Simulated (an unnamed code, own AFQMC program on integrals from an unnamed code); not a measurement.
# ZrH₂Se₂F₂+ (doublet): AFQMC on the coupled-cluster ladder as a vertical ion, def2-SVP, part 2 of 2

unnamed code, Gaussian basis, and an in-house AFQMC program on its integrals; all values are calculated; def2-SVP, frozen cores.

## 8. B3LYP (unrestricted)

in.yaml reads:

```yaml
crystal:
  periodic: [false, false, false]
  atoms:
    - {symbol: F, position_ang: [0.368081, -2.410462, -0.507093]}
    - {symbol: Zr, position_ang: [0.173600, -0.617722, 0.056884]}
    - {symbol: F, position_ang: [1.261532, -0.113444, 1.519898]}
    - {symbol: Se, position_ang: [-2.322275, -0.373294, 0.604531]}
    - {symbol: Se, position_ang: [0.734048, 1.008256, -1.857979]}
    - {symbol: H, position_ang: [-2.023077, 0.952801, 1.180726]}
    - {symbol: H, position_ang: [1.869291, 1.485966, -1.042567]}
basis:
  gaussian: {orbitals: def2-SVP}
total_charge: 1
magnetization: {spin_polarized: true, initial_magnetization: 1}
hamiltonian: {xc: {name: B3LYP}}
```

The run is started by

```console
$ dft run in.yaml --threads 1 --pin off --events-out ev --progress --plain --max-ram 5120MiB --backend cpu
```

Log:

```text
Functional definition: B3LYP
  name "B3LYP"
  cite "Stephens, Devlin, Chabalowski & Frisch, J. Phys. Chem. 98, 11623 (1994) doi:10.1021/j100096a001"
  cite "Becke, Phys. Rev. A 38, 3098 (1988) doi:10.1103/PhysRevA.38.3098"
  cite "Lee, Yang & Parr, Phys. Rev. B 37, 785 (1988) doi:10.1103/PhysRevB.37.785"
  cite "Vosko, Wilk & Nusair, Can. J. Phys. 58, 1200 (1980) doi:10.1139/p80-159"
  parameter a0 = 0.2
  parameter ax = 0.72
  parameter ac = 0.81
  exchange = (1 - a0 - ax)*slater_x + ax*b88_x + a0*exact_x
  correlation = (1 - ac)*vwn_rpa_c + ac*lyp_c
1302 factors; integrals over basis functions are off by at most 9.5e-4 eV
mean field evaluation 1: about -137415.0154 eV, gradient 5.7e1 eV
mean field evaluation 2: about -137242.5885 eV, gradient 2.2e2 eV
mean field evaluation 4: about -137425.0409 eV, gradient 1.3e1 eV
mean field evaluation 8: about -137426.1246 eV, gradient 2.2e-1 eV
mean field evaluation 16: about -137426.1845 eV, gradient 9.0e-4 eV
mean field -137426.18450461 eV, -5050.3191297309 hartree, gradient 1.9e-5 eV, S^2 0.766581; 2 other end points of the search recorded, 0 dependent functions left out
reference -137426.18483200 eV, -5050.3191417624 hartree; 50, 49 occupied and 83, 84 virtual orbitals, 1302 factors
Total energy: -137426.18483200 eV, -5050.3191417624 hartree
```

Wall time 15 s (1 thread of AMD EPYC 7R13 (Zen 3), shared host); peak memory 2.5 GiB.

From the report: ⟨S²⟩ of the determinant 0.767 (pure doublet: 0.75).

## 9. wB97M-V (unrestricted)

Edit in.yaml of step 8 so:

```diff
@@ -14,2 +14,3 @@
 magnetization: {spin_polarized: true, initial_magnetization: 1}
-hamiltonian: {xc: {name: B3LYP}}
+hamiltonian: {xc: {name: wB97M-V}}
+output: {orbitals: {seedname: orbitals}}
```

The command is unchanged.

Log:

```text
Functional definition: wB97M-V
  name "wB97M-V"
  cite "Mardirossian & Head-Gordon, J. Chem. Phys. 144, 214110 (2016) doi:10.1063/1.4952647"
  cite "Becke, J. Chem. Phys. 107, 8554 (1997) doi:10.1063/1.475007"
  cite "Vydrov & Van Voorhis, J. Chem. Phys. 133, 244103 (2010) doi:10.1063/1.3521275"
  # Of w^i u^j: cxij and so on, Table III.
  parameter omega = 0.3/bohr
  parameter cx = 0.15
  parameter cx01 = 1.007
  parameter cx10 = 0.259
  parameter css00 = 0.443
  parameter css04 = -1.437
  parameter css10 = -4.535
  parameter css20 = -3.390
  parameter css43 = 4.278
  parameter cos00 = 1.000
  parameter cos10 = 1.358
  parameter cos20 = 2.924
  parameter cos21 = -8.812
  parameter cos60 = -1.390
  parameter cos61 = 9.142
  parameter b = 6.0
  parameter c = 0.01
  gx(w, u) = 1 - cx + cx01*u + cx10*w
  gss(w, u) = css00 + css04*u^4 + css10*w + css20*w^2 + css43*w^4*u^3
  gos(w, u) = cos00 + cos10*w + (cos20 + cos21*u)*w^2 + (cos60 + cos61*u)*w^6
  exchange = spin_sum(e_x_unif_sr(omega)*gx(b97_w, b97_u_x)) + cx*exact_x_sr(omega) + exact_x_lr(omega)
  correlation = spin_sum(e_c_pw_mod_same_spin*gss(b97_w, b97_u_same))
      + integral(e_c_pw_mod_opposite_spin*gos(b97_w_opposite, b97_u_opposite)) + vv10(b, c)
1302 factors; integrals over basis functions are off by at most 9.5e-4 eV
270 factors; integrals over basis functions are off by at most 1.5e-5 eV
mean field evaluation 1: about -137402.2703 eV, gradient 5.3e1 eV
mean field evaluation 2: about -137378.1890 eV, gradient 1.1e2 eV
mean field evaluation 4: about -137412.3308 eV, gradient 2.8e0 eV
mean field evaluation 8: about -137412.4301 eV, gradient 4.5e-1 eV
mean field evaluation 16: about -137412.4358 eV, gradient 2.6e-2 eV
mean field evaluation 32: about -137412.4359 eV, gradient 4.5e-4 eV
mean field -137412.43594695 eV, -5049.8138795560 hartree, gradient 2.1e-5 eV, S^2 0.799713; 4 other end points of the search recorded, 0 dependent functions left out
reference -137412.43603539 eV, -5049.8138828062 hartree; 50, 49 occupied and 83, 84 virtual orbitals, 1302 factors
Total energy: -137412.43603539 eV, -5049.8138828062 hartree
```

Run time: 1.7 min. Hardware: 1 thread of AMD EPYC 7R13 (Zen 3), shared host; peak memory 3.2 GiB.

From the report: ⟨S²⟩ of the determinant 0.800 (pure doublet: 0.75).

## 10. B2PLYP (unrestricted)

Edit in.yaml of step 9 so:

```diff
@@ -14,3 +14,3 @@
 magnetization: {spin_polarized: true, initial_magnetization: 1}
-hamiltonian: {xc: {name: wB97M-V}}
-output: {orbitals: {seedname: orbitals}}
+hamiltonian: {xc: {name: B2PLYP}}
+correlation: {electrons: outside_noble_gas}
```

Same command.

Log:

```text
Functional definition: B2PLYP
  name "B2PLYP"
  cite "Grimme, J. Chem. Phys. 124, 034108 (2006) doi:10.1063/1.2148954"
  cite "Becke, Phys. Rev. A 38, 3098 (1988) doi:10.1103/PhysRevA.38.3098"
  cite "Lee, Yang & Parr, Phys. Rev. B 37, 785 (1988) doi:10.1103/PhysRevB.37.785"
  parameter a = 0.53
  parameter c = 0.27
  exchange = (1 - a)*b88_x + a*exact_x
  correlation = (1 - c)*lyp_c + c*(mp2_os + mp2_ss)
1302 factors; integrals over basis functions are off by at most 9.5e-4 eV
mean field evaluation 1: about -137376.6020 eV, gradient 5.1e1 eV
mean field evaluation 2: about -137376.6242 eV, gradient 5.1e1 eV
mean field evaluation 4: about -137385.3017 eV, gradient 6.6e0 eV
mean field evaluation 8: about -137385.5804 eV, gradient 8.1e-1 eV
mean field evaluation 16: about -137385.5896 eV, gradient 1.5e-2 eV
mean field evaluation 32: about -137385.5896 eV, gradient 4.8e-5 eV
mean field -137385.58958367 eV, -5048.8272939024 hartree, gradient 5.1e-6 eV, S^2 0.808929; 5 other end points of the search recorded, 0 dependent functions left out
34 core orbitals not correlated: weight in the atoms' cores, before any rotation towards them, 0.859 or more for the frozen orbitals, at most 0.135 for the correlated occupied ones
reference -137385.58978896 eV, -5048.8273014470 hartree; 16, 15 occupied and 83, 84 virtual orbitals, 1302 factors
second order -24.47449030 eV of doubles, -0.00000000 eV of singles
Total energy: -137392.19790135 eV, -5049.0701450979 hartree
```

Run time: 36 s. Hardware: 1 thread of AMD EPYC 7R13 (Zen 3), shared host; peak memory 3.2 GiB.

From the report: ⟨S²⟩ of the determinant 0.809 (pure doublet: 0.75).

## 11. Phaseless AFQMC, CISD trial on UHF

It reads the integrals that the CCSD(T) run on this determinant wrote.

The run is started by

```console
$ afqmc ham --method phaseless --trial cisd --walkers 1000 --populations 20 --least-time 60 --time-step 0.005 --steps-per-block 50 --equilibration-blocks 40 --max-blocks 4000 --target-error 0.00034 --factor-cut 1e-05 --start spin_pure --seed 6300 --release-times 0.24,0.48,0.8,1.2 --release-step 0.04 --release-every 5 --taylor-order 6
```

Log:

```text
orbitals 99  electrons 16 15  factors 884 of 1302
reference energy -5045.43494895 Eh
CCSD correlation -0.73708607 Eh in 21 cycles, weight of the determinant in the CISD state 0.7321
energy of the start -5046.138639 Eh
 block  time / (1/Eh)  mean weight  energy / Eh
     1     0.250  1.0010  -5046.133240
     2     0.500  1.0010  -5046.156149
     3     0.750  1.0000  -5046.168389
     4     1.000  0.9999  -5046.180813
     5     1.250  1.0003  -5046.178501
     6     1.500  1.0006  -5046.181141
     7     1.750  1.0004  -5046.191301
     8     2.000  0.9985  -5046.192563
     9     2.250  1.0001  -5046.192801
    10     2.500  0.9995  -5046.194167
    13     3.250  0.9988  -5046.196888
    19     4.750  1.0001  -5046.191963
    25     6.250  1.0001  -5046.199938
    31     7.750  1.0014  -5046.194731
    37     9.250  1.0001  -5046.209998
    43    10.750  1.0015  -5046.205107
    49    12.250  1.0009  -5046.197101
    55    13.750  0.9998  -5046.195770
    61    15.250  0.9997  -5046.205693
    67    16.750  0.9994  -5046.200667
    73    18.250  1.0006  -5046.200183
    79    19.750  1.0007  -5046.202082
    85    21.250  0.9998  -5046.195281
    91    22.750  0.9992  -5046.191594
    97    24.250  1.0003  -5046.203294
   103    25.750  0.9991  -5046.201646
   109    27.250  0.9991  -5046.200511
   115    28.750  1.0001  -5046.197530
   121    30.250  0.9996  -5046.201011
   127    31.750  0.9992  -5046.198064
   133    33.250  1.0009  -5046.201902
   139    34.750  1.0003  -5046.200987
   145    36.250  1.0011  -5046.201986
   151    37.750  0.9999  -5046.204726
   157    39.250  0.9992  -5046.193099
   163    40.750  0.9999  -5046.196014
   169    42.250  1.0004  -5046.198207
   175    43.750  0.9993  -5046.200135
   181    45.250  1.0003  -5046.203372
   187    46.750  0.9997  -5046.198986
   193    48.250  0.9994  -5046.197647
   199    49.750  0.9998  -5046.194585
   205    51.250  0.9995  -5046.197729
   211    52.750  1.0000  -5046.197412
   217    54.250  1.0007  -5046.201882
   223    55.750  0.9990  -5046.195999
   229    57.250  1.0001  -5046.204581
   235    58.750  1.0007  -5046.204070
   241    60.250  1.0009  -5046.203891
   247    61.750  1.0012  -5046.204110
   253    63.250  0.9998  -5046.193599
   259    64.750  1.0004  -5046.194973
error from the spread of 20 populations
released: time / (1/Eh)  energy / Eh  error  mean overlap
  0.24  -5046.200646  0.000610  0.9911
  0.48  -5046.199619  0.000639  0.9929
  0.80  -5046.199367  0.001296  0.9933
  1.20  -5046.200664  0.001300  0.9878
energy -5046.199948 +/- 0.000367 Eh
```

Hardware: 1 × NVIDIA H100 80GB HBM3 with 2 threads of AMD EPYC 7R13 (Zen 3), shared host.

Energy -137314.0959 ± 0.0100 eV. Caveats: constraint bias not in the error; other roots.

## 12. CCSD(T) on ROHF

Edit in.yaml of step 10 so:

```diff
@@ -13,4 +13,3 @@
 total_charge: 1
-magnetization: {spin_polarized: true, initial_magnetization: 1}
-hamiltonian: {xc: {name: B2PLYP}}
-correlation: {electrons: outside_noble_gas}
+magnetization: {spin_polarized: false, initial_magnetization: 1}
+correlation: {method: ccsd_t, electrons: outside_noble_gas, hamiltonian_folder: ham}
```

The run is started by

```console
$ dft run in.yaml --threads 1 --pin off --events-out ev --progress --plain --max-ram 15360MiB --backend cuda --devices 0, --max-vram 18GiB
```

Log:

```text
Functional definition: HF
  name "HF"
  cite "Fock, Z. Phys. 61, 126 (1930) doi:10.1007/BF01340294"
  parent pbe
  exchange = exact_x
  correlation = 0
1302 factors; integrals over basis functions are off by at most 9.5e-4 eV
mean field evaluation 1: about -137285.3188 eV, gradient 6.3e1 eV
mean field evaluation 2: about -137285.3538 eV, gradient 6.3e1 eV
mean field evaluation 4: about -137292.8038 eV, gradient 3.4e0 eV
mean field evaluation 8: about -137292.8768 eV, gradient 5.7e-1 eV
mean field evaluation 16: about -137293.2580 eV, gradient 1.1e-1 eV
mean field evaluation 32: about -137292.8732 eV, gradient 5.4e-2 eV
mean field evaluation 64: about -137293.2154 eV, gradient 6.3e-4 eV
mean field evaluation 96: about -137286.9897 eV, gradient 2.2e1 eV
mean field evaluation 128: about -137291.8984 eV, gradient 2.5e0 eV
mean field evaluation 160: about -137291.9976 eV, gradient 3.5e0 eV
mean field evaluation 192: about -137291.4148 eV, gradient 1.7e0 eV
mean field evaluation 224: about -137286.5344 eV, gradient 6.2e0 eV
mean field evaluation 256: about -137291.4011 eV, gradient 3.4e0 eV
mean field evaluation 288: about -137292.8732 eV, gradient 1.8e-4 eV
mean field -137293.25839601 eV, -5045.4341853404 hartree, gradient 8.5e-6 eV, S^2 0.750000; 11 other end points of the search recorded, 0 dependent functions left out
mean field evaluation 320: about -137293.3722 eV, gradient 2.3e-3 eV
mean field evaluation 352: about -137291.9601 eV, gradient 2.2e0 eV
determinant -137293.25839601 eV, -5045.4341853404 hartree, with singles and doubles -137313.23766571 eV, -5046.1684099596 hartree
determinant -137293.21539964 eV, -5045.4326052528 hartree, with singles and doubles -137313.19124535 eV, -5046.1667040428 hartree
determinant -137292.87318722 eV, -5045.4200291785 hartree, with singles and doubles -137313.30425084 eV, -5046.1708569179 hartree
determinant -137292.06994345 eV, -5045.3905105144 hartree, with singles and doubles -137312.48470990 eV, -5046.1407393439 hartree
determinant -137291.98685931 eV, -5045.3874572286 hartree, with singles and doubles -137312.03794893 eV, -5046.1243211810 hartree
determinant -137291.40743256 eV, -5045.3661636882 hartree, with singles and doubles -137311.90837556 eV, -5046.1195594476 hartree
determinant -137293.25839601 eV, -5045.4341853404 hartree, with singles and doubles -137313.28787327 eV, -5046.1702550531 hartree
determinant -137293.21539964 eV, -5045.4326052528 hartree, with singles and doubles -137313.26055684 eV, -5046.1692511931 hartree
determinant -137292.87318722 eV, -5045.4200291785 hartree, with singles and doubles -137313.30787153 eV, -5046.1709899758 hartree
34 core orbitals not correlated: weight in the atoms' cores, before any rotation towards them, 0.776 or more for the frozen orbitals, at most 0.216 for the correlated occupied ones
reference -137292.87318722 eV, -5045.4200291785 hartree; 16, 15 occupied and 83, 84 virtual orbitals, 1302 factors
second order -19.67666384 eV of doubles, -0.13474760 eV of singles
cycle   1  -19.37201318 eV  change    -1.9e0 eV  update   1.3e-1
cycle   2  -20.21701153 eV  change   -8.4e-1 eV  update   5.0e-2
cycle   3  -20.44126455 eV  change   -2.2e-1 eV  update   2.8e-2
cycle   4  -20.43239112 eV  change    8.9e-3 eV  update   1.0e-2
cycle   5  -20.43105791 eV  change    1.3e-3 eV  update   4.7e-3
cycle   6  -20.43274531 eV  change   -1.7e-3 eV  update   3.0e-3
cycle   7  -20.43250312 eV  change    2.4e-4 eV  update   2.2e-3
cycle   8  -20.43435734 eV  change   -1.9e-3 eV  update   1.6e-3
cycle   9  -20.43457240 eV  change   -2.2e-4 eV  update   1.2e-3
cycle  10  -20.43455420 eV  change    1.8e-5 eV  update   8.6e-4
cycle  11  -20.43497334 eV  change   -4.2e-4 eV  update   5.2e-4
cycle  12  -20.43498318 eV  change   -9.8e-6 eV  update   3.0e-4
cycle  13  -20.43475964 eV  change    2.2e-4 eV  update   2.2e-4
cycle  14  -20.43453613 eV  change    2.2e-4 eV  update   1.6e-4
cycle  15  -20.43462995 eV  change   -9.4e-5 eV  update   1.1e-4
cycle  16  -20.43470011 eV  change   -7.0e-5 eV  update   6.8e-5
cycle  17  -20.43472334 eV  change   -2.3e-5 eV  update   3.6e-5
cycle  18  -20.43468006 eV  change    4.3e-5 eV  update   2.0e-5
cycle  19  -20.43466865 eV  change    1.1e-5 eV  update   1.1e-5
cycle  20  -20.43468305 eV  change   -1.4e-5 eV  update   6.5e-6
perturbative correction -0.71087194 eV, -0.0261240620 hartree
WARN: these amplitudes may be one of several solutions (largest doubles amplitude 0.09, level shift 5.17 eV)
Total energy: -137314.01874221 eV, -5046.1971139914 hartree
```

It took 12 s on 1 × NVIDIA H100 80GB HBM3 with 1 thread of AMD EPYC 7R13 (Zen 3), shared host; peak host memory 3.2 GiB.

From the report: correlation -21.1456 eV; T1 0.028; largest double amplitude 0.09. The report flags that the cluster equations may have other roots.

This run also writes the integrals to the folder ham.

## 13. Phaseless AFQMC, CISD trial on ROHF

It reads the integrals that the CCSD(T) run on this determinant wrote.

The run is started by

```console
$ afqmc ham --method phaseless --trial cisd --walkers 1000 --populations 20 --least-time 60 --time-step 0.005 --steps-per-block 50 --equilibration-blocks 40 --max-blocks 4000 --target-error 0.00034 --factor-cut 1e-05 --start spin_pure --seed 6300 --release-times 0.24,0.48,0.8,1.2 --release-step 0.04 --release-every 5 --taylor-order 6
```

Log:

```text
orbitals 99  electrons 16 15  factors 884 of 1302
reference energy -5045.42002918 Eh
CCSD correlation -0.75096103 Eh in 20 cycles, weight of the determinant in the CISD state 0.7407
energy of the start -5046.170980 Eh
 block  time / (1/Eh)  mean weight  energy / Eh
     1     0.250  1.0007  -5046.141356
     2     0.500  1.0009  -5046.158729
     3     0.750  0.9999  -5046.168684
     4     1.000  0.9998  -5046.179695
     5     1.250  1.0002  -5046.179320
     6     1.500  1.0006  -5046.182093
     7     1.750  1.0004  -5046.192060
     8     2.000  0.9985  -5046.189917
     9     2.250  1.0002  -5046.192842
    10     2.500  0.9996  -5046.193020
    13     3.250  0.9987  -5046.196479
    19     4.750  1.0002  -5046.189971
    25     6.250  0.9999  -5046.199882
    31     7.750  1.0015  -5046.195895
    37     9.250  1.0002  -5046.210649
    43    10.750  1.0015  -5046.201781
    49    12.250  1.0009  -5046.199282
    55    13.750  0.9996  -5046.195314
    61    15.250  0.9999  -5046.205789
    67    16.750  0.9990  -5046.196228
    73    18.250  1.0006  -5046.198181
    79    19.750  1.0005  -5046.202586
    85    21.250  1.0002  -5046.196781
    91    22.750  0.9991  -5046.196356
    97    24.250  1.0004  -5046.200850
   103    25.750  0.9995  -5046.201257
   109    27.250  0.9992  -5046.198099
   115    28.750  0.9997  -5046.194134
   121    30.250  0.9997  -5046.199328
   127    31.750  0.9993  -5046.202981
   133    33.250  1.0011  -5046.196017
   139    34.750  1.0003  -5046.196582
   145    36.250  1.0012  -5046.195598
   151    37.750  1.0000  -5046.201855
   157    39.250  0.9990  -5046.194937
   163    40.750  0.9996  -5046.195047
   169    42.250  1.0007  -5046.193261
   175    43.750  0.9996  -5046.201294
   181    45.250  1.0007  -5046.199380
   187    46.750  0.9995  -5046.191894
   193    48.250  0.9995  -5046.193862
   199    49.750  0.9999  -5046.197291
   205    51.250  0.9994  -5046.195657
   211    52.750  1.0000  -5046.197703
   217    54.250  0.9996  -5046.200421
   223    55.750  0.9988  -5046.198215
   229    57.250  1.0001  -5046.199732
   235    58.750  1.0008  -5046.196227
   241    60.250  1.0000  -5046.202363
   247    61.750  1.0007  -5046.204001
   253    63.250  0.9998  -5046.191581
   259    64.750  1.0002  -5046.195587
error from the spread of 20 populations
released: time / (1/Eh)  energy / Eh  error  mean overlap
  0.24  -5046.198191  0.000614  0.9932
  0.48  -5046.197965  0.000835  0.9934
  0.80  -5046.198866  0.001076  0.9901
  1.20  -5046.199674  0.001143  0.9828
energy -5046.198130 +/- 0.000366 Eh
```

Energy -137314.0464 ± 0.0100 eV. Caveats: constraint bias not in the error; other roots.

## 14. All levels side by side

On the UHF determinant, counted from CCSD(T) (a yardstick, not exact):

```csv
level,energy (eV),from CCSD(T) (meV),statistical error (meV)
HF,-137293.2792,+20734.5,
MP2,-137312.4695,+1544.1,
CCSD,-137313.3363,+677.3,
CCSD(T),-137314.0136,0.0,
"Phaseless AFQMC, CISD trial, step 0.005, 1000 walkers",-137314.0959,-82.2,10.0
```

On the ROHF determinant, counted from CCSD(T) (a yardstick, not exact):

```csv
level,energy (eV),from CCSD(T) (meV),statistical error (meV)
HF,-137292.8732,+21145.6,
MP2,-137312.6846,+1334.1,
CCSD,-137313.3079,+710.9,
CCSD(T),-137314.0187,0.0,
"Phaseless AFQMC, CISD trial, step 0.005, 1000 walkers",-137314.0464,-27.6,10.0
```

The functionals' totals stand on their own zeros and serve differences with other points: PBE -137399.886 eV; r2SCAN -137422.181 eV; PBE0 -137402.781 eV; B3LYP -137426.185 eV; wB97M-V -137412.436 eV; B2PLYP -137392.198 eV.

## 15. What came out

This closing draws on all 2 parts.

| quantity | value |
| --- | --- |
| Phaseless AFQMC, CISD trial on UHF from CCSD(T) | -82.2 ± 10.0 meV |
| Phaseless AFQMC, CISD trial on ROHF from CCSD(T) | -27.6 ± 10.0 meV |

What this shows: On UHF the phaseless walk with the CISD trial lies -82.2 meV from CCSD(T), 8 times its error bar. On ROHF the phaseless walk with the CISD trial lies -27.6 meV from CCSD(T), within three error bars. Error bars are statistical and leave out the constraint, the time step and what remains of the start. Zr carries a core potential, and spin-orbit coupling is left out.
